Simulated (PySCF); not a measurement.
# CF3CHF2: NMR shifts and spin-spin couplings

Wanted: the NMR shifts and spin-spin couplings of CF3CHF2 (`FC(F)C(F)(F)F`), by calculation.

The runs use PySCF 2.14.0, with density-fitted response routines of our own; the level of theory stands in each step. All values are computed, except where a source is named. Atoms count from 0, in the outputs and in this text.

**1. Starting geometry**

8 atoms, charge 0, multiplicity 1; geometry from: GFN2-xTB.

Bonds of the start (Å): F0–C1 1.34, C1–F2 1.34, C1–C3 1.55, C3–F4 1.33, C3–F5 1.33, C3–F6 1.33, C1–H7 1.10.

**2. Shielding tensors: PBE0/pcSseg-1**

Job settings and geometry (Å):

```
{"job": {"kind": "nmr", "xc": "PBE0", "basis": "pcSseg-1"}, "charge": 0, "multiplicity": 1}
F      1.103790    -1.199916     0.668488
C      0.782421    -0.119275    -0.057405
F      1.422410     0.936340     0.466001
C     -0.748491     0.113000     0.001981
F     -1.194050     0.297657     1.236333
F     -1.077875     1.183827    -0.722777
F     -1.389136    -0.935474    -0.518340
H      1.109988    -0.266747    -1.098846
```

Method: GIAO PBE0/pcSseg-1 NMR shielding, non-relativistic, gas phase.

**Question.** This job is followed by: B3LYP/pcJ-1 indirect spin-spin coupling, non-relativistic, gas phase. Predict these results of the whole session: 13C shifts against TMS (PBE0/pcSseg-1); 1H shifts against TMS (PBE0/pcSseg-1); 19F shifts against CFCl3 (PBE0/pcSseg-1, means over atoms taken as alike); largest coupling of the table (B3LYP/pcJ-1).

The runs gave:

| quantity | value |
| --- | --- |
| 13C shifts against TMS (PBE0/pcSseg-1) | 127.5, 114.8 ppm |
| 1H shifts against TMS (PBE0/pcSseg-1) | 6.09 ppm |
| 19F shifts against CFCl3 (PBE0/pcSseg-1, means over atoms taken as alike) | -100.2, -157.3 ppm |
| measured, and computed on the same scale | F0 δ -141.0, -157.3 ppm |
| largest coupling of the table (B3LYP/pcJ-1) | 1J(C,F) C3–F4, -356.9 Hz |

What this shows: At PBE0/pcSseg-1: The largest span, 184 ppm, is at F0, F2, where the paramagnetic term is -142 ppm. The one measured 19F shift is missed by -16.3 ppm (computed less measured, unscaled). Vibration, temperature and solvent are missing from the calculation, so part of the miss against the measured shifts is not the functional's. Of the pairs tabulated at B3LYP/pcJ-1, C3–F4 (mean over like pairs) couples most strongly (-356.9 Hz; Fermi contact -329.2 Hz). Density functionals describe couplings to fluorine poorly, F–F couplings above all, so those rows are rough.

**Sources of the measured values.**

Wikipedia, Fluorine-19 nuclear magnetic resonance spectroscopy reports: 19F shift of F0, F2 against CFCl3 (phase not stated) -141 ppm.

Wall times with 8 atoms in the input: PBE0/pcSseg-1 NMR shielding, 13 s; B3LYP/pcJ-1 indirect spin-spin coupling, 51 s. They ran on one thread (processor not recorded). Each time covers all that its run computed.
